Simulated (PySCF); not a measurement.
# 1,1,2,2-tetrabromoethane (C2H2Br4): electronic excitations at several levels of theory, part 2 of 2

PySCF 2.14.0. Atoms count from 0. Earlier steps stand in the parts before.

### Step 6. TDDFT and polarisability: B3LYP/def2-SVPD

The job: settings as JSON, then the geometry in Å.

```
{"job": {"kind": "uv", "xc": "B3LYP", "basis": "def2-SVPD", "ip": true}, "charge": 0, "multiplicity": 1}
Br     0.793682    -0.497037     2.062197
C      0.694820    -0.288311     0.152002
Br     2.080762     0.885178    -0.518136
C     -0.662555     0.181726    -0.341793
Br    -1.986479    -1.197815    -0.038123
Br    -1.209657     1.874638     0.390786
H      0.901580    -1.275853    -0.277964
H     -0.612151     0.317468    -1.428963
```

With the program's defaults for keys left out, this is: TDDFT B3LYP/def2-SVPD, vertical, gas phase, core orbitals frozen in the response.

Output:

```text
coarse grid: 44632 points
cycle   1  E = -10372.7962388076  dE = -3.619e+00  |g| = 4.404e-01  |ddm| = 4.041e+00
cycle   2  E = -10372.6601759648  dE =  1.361e-01  |g| = 8.307e-01  |ddm| = 2.068e+00
cycle   3  E = -10372.8389283973  dE = -1.788e-01  |g| = 1.163e-01  |ddm| = 1.242e+00
cycle   4  E = -10372.8408836098  dE = -1.955e-03  |g| = 1.688e-02  |ddm| = 1.304e-01
cycle   5  E = -10372.8409295687  dE = -4.596e-05  |g| = 5.074e-03  |ddm| = 3.566e-02
cycle   6  E = -10372.8409367769  dE = -7.208e-06  |g| = 1.260e-03  |ddm| = 1.114e-02
final grid: 85456 points
cycle   7  E = -10372.8408533691  dE =  1.274e-07  |g| = 1.526e-03  |ddm| = 5.805e-03
cycle   8  E = -10372.8408530986  dE =  2.705e-07  |g| = 1.869e-03  |ddm| = 5.311e-03
cycle   9  E = -10372.8408538931  dE = -7.946e-07  |g| = 7.350e-05  |ddm| = 2.951e-03
cycle  10  E = -10372.8408538942  dE = -1.104e-09  |g| = 2.397e-05  |ddm| = 1.222e-04
cycle  11  E = -10372.8408538944  dE = -1.255e-10  |g| = 3.618e-06  |ddm| = 3.369e-05
converged SCF energy = -10372.8408538944

Static polarisability (au): isotropic 111.344, principal 99.468 107.052 127.513

Singlet excitations
state   eV       nm        f      main configurations
  1   5.1745    239.6   0.00740   H->L 0.95
  2   5.1981    238.5   0.01517   H-1->L 0.63, H->L+1 0.19, H-2->L 0.15
  3   5.2795    234.8   0.00645   H-2->L 0.66, H-1->L 0.22
  4   5.2970    234.1   0.00731   H->L+1 0.71, H-2->L 0.15
  5   5.3691    230.9   0.01137   H-1->L+1 0.71, H-3->L 0.16, H-2->L+1 0.10
  6   5.4830    226.1   0.00122   H-2->L+1 0.61, H-1->L+1 0.20, H-3->L 0.11
  7   5.6247    220.4   0.00012   H-3->L 0.62, H-2->L+1 0.26
  8   5.6510    219.4   0.00047   H-3->L+1 0.79
  9   5.8033    213.6   0.00014   H-5->L 0.81
 10   5.8638    211.4   0.00042   H-4->L+1 0.68, H-6->L 0.15

Triplet excitations (Tamm-Dancoff, eV): 4.6490 4.6730 4.8059 4.8940
Vertical ionisation energy (delta-SCF) = 9.8566 eV
Vertical electron affinity (delta-SCF) = 0.1993 eV
```

Wall time 4.8 min (1 thread of Arm Neoverse V1, shared host); peak memory 1 GiB.

This run: HOMO -7.95 eV, LUMO -1.83 eV; lowest singlet 5.17 eV.

### Step 7. TDDFT and polarisability: PBE0/def2-SVPD

The job, as its differences from that of step 6:

```diff
@@ -1,2 +1,2 @@
-{"job": {"kind": "uv", "xc": "B3LYP", "basis": "def2-SVPD", "ip": true}, "charge": 0, "multiplicity": 1}
+{"job": {"kind": "uv", "xc": "PBE0", "basis": "def2-SVPD", "ip": true}, "charge": 0, "multiplicity": 1}
 Br     0.793682    -0.497037     2.062197
```

Level: TDDFT PBE0/def2-SVPD, vertical, gas phase, core orbitals frozen in the response.

Output:

```text
coarse grid: 44632 points
cycle   1  E = -10371.4062529744  dE = -3.592e+00  |g| = 4.563e-01  |ddm| = 4.278e+00
cycle   2  E = -10371.2608686348  dE =  1.454e-01  |g| = 8.721e-01  |ddm| = 2.308e+00
cycle   3  E = -10371.4593771136  dE = -1.985e-01  |g| = 8.183e-02  |ddm| = 1.366e+00
cycle   4  E = -10371.4600811699  dE = -7.041e-04  |g| = 1.747e-02  |ddm| = 1.137e-01
cycle   5  E = -10371.4601335464  dE = -5.238e-05  |g| = 4.546e-03  |ddm| = 3.737e-02
cycle   6  E = -10371.4601394443  dE = -5.898e-06  |g| = 1.160e-03  |ddm| = 1.049e-02
final grid: 85456 points
cycle   7  E = -10371.4600817281  dE =  3.472e-08  |g| = 1.291e-03  |ddm| = 5.304e-03
cycle   8  E = -10371.4600816134  dE =  1.147e-07  |g| = 1.468e-03  |ddm| = 4.520e-03
cycle   9  E = -10371.4600820993  dE = -4.859e-07  |g| = 6.385e-05  |ddm| = 2.432e-03
cycle  10  E = -10371.4600821001  dE = -8.404e-10  |g| = 2.042e-05  |ddm| = 1.147e-04
converged SCF energy = -10371.4600821001

Static polarisability (au): isotropic 110.020, principal 98.316 105.886 125.858

Singlet excitations
state   eV       nm        f      main configurations
  1   5.3633    231.2   0.00909   H->L 0.91
  2   5.3683    231.0   0.01521   H-1->L 0.60, H->L+1 0.21, H-2->L 0.13
  3   5.4549    227.3   0.00883   H-2->L 0.75, H-1->L 0.13, H-3->L+1 0.09
  4   5.5020    225.3   0.00395   H->L+1 0.66, H-1->L 0.14
  5   5.5436    223.7   0.00835   H-1->L+1 0.56, H-3->L 0.26, H-2->L+1 0.11
  6   5.7108    217.1   0.00150   H-2->L+1 0.37, H-1->L+1 0.28, H-5->L 0.15
  7   5.8400    212.3   0.00104   H-3->L+1 0.69
  8   5.8811    210.8   0.00003   H-2->L+1 0.44, H-3->L 0.38
  9   6.0114    206.2   0.00097   H-5->L 0.46, H-4->L+1 0.24
 10   6.0538    204.8   0.00009   H-4->L+1 0.34, H-5->L 0.26, H-3->L 0.16

Triplet excitations (Tamm-Dancoff, eV): 4.7547 4.7716 4.9122 4.9993
Vertical ionisation energy (delta-SCF) = 9.9805 eV
Vertical electron affinity (delta-SCF) = 0.1259 eV
```

It took 4.9 min on 1 thread of Arm Neoverse V1, shared host; peak memory 1 GiB.

Key values: HOMO -8.23 eV, LUMO -1.60 eV; lowest singlet 5.36 eV.

### Step 8. Ultraviolet spectrum: BHandHLYP/def2-SVPD

The job, as its differences from that of step 7:

```diff
@@ -1,2 +1,2 @@
-{"job": {"kind": "uv", "xc": "PBE0", "basis": "def2-SVPD", "ip": true}, "charge": 0, "multiplicity": 1}
+{"job": {"kind": "uv", "xc": "BHandHLYP", "basis": "def2-SVPD", "ip": true}, "charge": 0, "multiplicity": 1}
 Br     0.793682    -0.497037     2.062197
```

Method: TDDFT BHandHLYP/def2-SVPD, vertical, gas phase, core orbitals frozen in the response.

Output:

```text
coarse grid: 44632 points
cycle   1  E = -10372.5318492509  dE = -3.477e+00  |g| = 5.970e-01  |ddm| = 3.914e+00
cycle   2  E = -10372.3962591101  dE =  1.356e-01  |g| = 9.712e-01  |ddm| = 2.590e+00
cycle   3  E = -10372.6392170162  dE = -2.430e-01  |g| = 5.134e-02  |ddm| = 1.428e+00
cycle   4  E = -10372.6397181573  dE = -5.011e-04  |g| = 2.205e-02  |ddm| = 1.519e-01
cycle   5  E = -10372.6398147509  dE = -9.659e-05  |g| = 3.124e-03  |ddm| = 4.450e-02
cycle   6  E = -10372.6398190437  dE = -4.293e-06  |g| = 1.401e-03  |ddm| = 1.123e-02
final grid: 85456 points
cycle   7  E = -10372.6397635728  dE = -3.042e-07  |g| = 1.138e-03  |ddm| = 4.705e-03
cycle   8  E = -10372.6397636485  dE = -7.567e-08  |g| = 1.015e-03  |ddm| = 3.614e-03
cycle   9  E = -10372.6397638589  dE = -2.104e-07  |g| = 9.903e-05  |ddm| = 1.651e-03
cycle  10  E = -10372.6397638617  dE = -2.838e-09  |g| = 3.967e-05  |ddm| = 1.990e-04
cycle  11  E = -10372.6397638623  dE = -5.712e-10  |g| = 6.916e-06  |ddm| = 1.132e-04
converged SCF energy = -10372.6397638623

Static polarisability (au): isotropic 107.060, principal 96.206 102.570 122.403

Singlet excitations
state   eV       nm        f      main configurations
  1   5.7510    215.6   0.01802   H-1->L 0.52, H->L+1 0.21
  2   5.7713    214.8   0.01160   H->L 0.65, H-1->L+1 0.12
  3   5.8596    211.6   0.00264   H-2->L 0.69, H-3->L+1 0.13
  4   5.9369    208.8   0.00226   H-3->L 0.31, H-1->L+1 0.28, H-4->L+1 0.15
  5   5.9519    208.3   0.00167   H->L+1 0.33, H-4->L 0.17, H-3->L+1 0.14
  6   6.1712    200.9   0.00001   H-5->L 0.39, H-2->L+2 0.17, H-6->L 0.12
  7   6.2857    197.2   0.00656   H-3->L+1 0.28, H-7->L 0.19, H-1->L 0.10
  8   6.3428    195.5   0.00051   H-4->L+1 0.29, H-6->L 0.20, H-5->L 0.11
  9   6.9143    179.3   0.00483   H-2->L+1 0.41, H-1->L+1 0.22, H-5->L 0.15
 10   6.9697    177.9   0.00017   H-3->L 0.40, H-2->L+1 0.34, H-1->L+1 0.14

Triplet excitations (Tamm-Dancoff, eV): 5.0572 5.0612 5.2235 5.2953
Vertical ionisation energy (delta-SCF) = 10.3641 eV
```

Run time: 4.3 min. Hardware: 1 thread of Arm Neoverse V1, shared host; peak memory 1 GiB.

Key values: HOMO -9.33 eV, LUMO -0.60 eV; lowest singlet 5.75 eV.

### Step 9. Comparing the runs: electronic excitations

Excitations and ground-state properties, with basis size and wall time:

| run | lowest singlet (eV) | brightest (eV) | f | gap (eV) | α (Å³) | μ (D) | functions | time |
| --- | --- | --- | --- | --- | --- | --- | --- | --- |
| HF/def2-SVPD | 6.37 | 8.66 | 0.070 | 12.66 | 15.40 | 1.49 | 220 | 2.6 min |
| LDA/def2-SVPD | 4.50 | 4.71 | 0.016 | 4.37 | 17.08 | 1.27 | 220 | 4.8 min |
| PBE/def2-SVPD | 4.55 | 4.76 | 0.017 | 4.42 | 17.06 | 1.22 | 220 | 5.8 min |
| B3LYP/def2-SVPD | 5.17 | 5.20 | 0.015 | 6.12 | 16.50 | 1.28 | 220 | 4.8 min |
| PBE0/def2-SVPD | 5.36 | 5.37 | 0.015 | 6.63 | 16.30 | 1.30 | 220 | 4.9 min |
| BHandHLYP/def2-SVPD | 5.75 | 5.75 | 0.018 | 8.73 | 15.86 | 1.36 | 220 | 4.3 min |

Measured dipole: 1.30 D (unstated (gas or solution; conformer average); Muller, Mokrushina, Arlt, J. Chem. Eng. Data 57 (2012) 1231, supporting information).

### Step 10. Summary of results

What follows sums up all 2 parts.

| quantity | value |
| --- | --- |
| point group | C2 |
| rotational constants (main isotopes) | 0.69, 0.45, 0.38 GHz |
| lowest singlet (HF/def2-SVPD) | 6.37 eV (195 nm), f = 0.016 |
| brightest single state of those computed | state 9, 8.66 eV, f = 0.070 |
| lowest triplet | 5.48 eV |
| vertical ionisation energy (ΔSCF) | 10.38 eV |
| range of the lowest singlet | 4.50 to 6.37 eV |

Single values in the summary come from the first run of each kind that ended normally (HF/def2-SVPD), which need not be the best level. Over 6 steps the energy fell by 0.046 eV; of the close pairs, C3–Br5 changed most, 1.952 to 1.924 Å. The first singlet state (HOMO−1→LUMO 0.26, HOMO−1→LUMO+6 0.13) lies at 6.37 eV and is weak; of the 10 states computed, the strongest absorption comes from states 9 to 10 together at 8.66 eV (the last computed, so partners may be missing). The lowest triplet lies 0.89 eV below the lowest singlet (triplets in Tamm-Dancoff, singlets in full TDDFT). ΔSCF puts the ionisation energy at 10.38 eV, 0.75 eV below −ε(HOMO). The dipole moment, 1.49 D, compares with 1.30 D measured (one conformer here). The lowest singlet runs from 4.50 eV (LDA/def2-SVPD) to 6.37 eV (HF/def2-SVPD), while the orbital gap spans 4.37 to 12.66 eV: the excitation energy moves far less from run to run than the orbital gap does. The lowest state need not be the same one in every run. The runs solved for a few states only, so the brightest column depends on that window. For the measured dipole, PBE0/def2-SVPD misses least (0.00 D, 4.9 min) and HF/def2-SVPD most (0.19 D, 2.6 min). One molecule ranks no method: errors cancel, and vibration and temperature are missing from all runs.
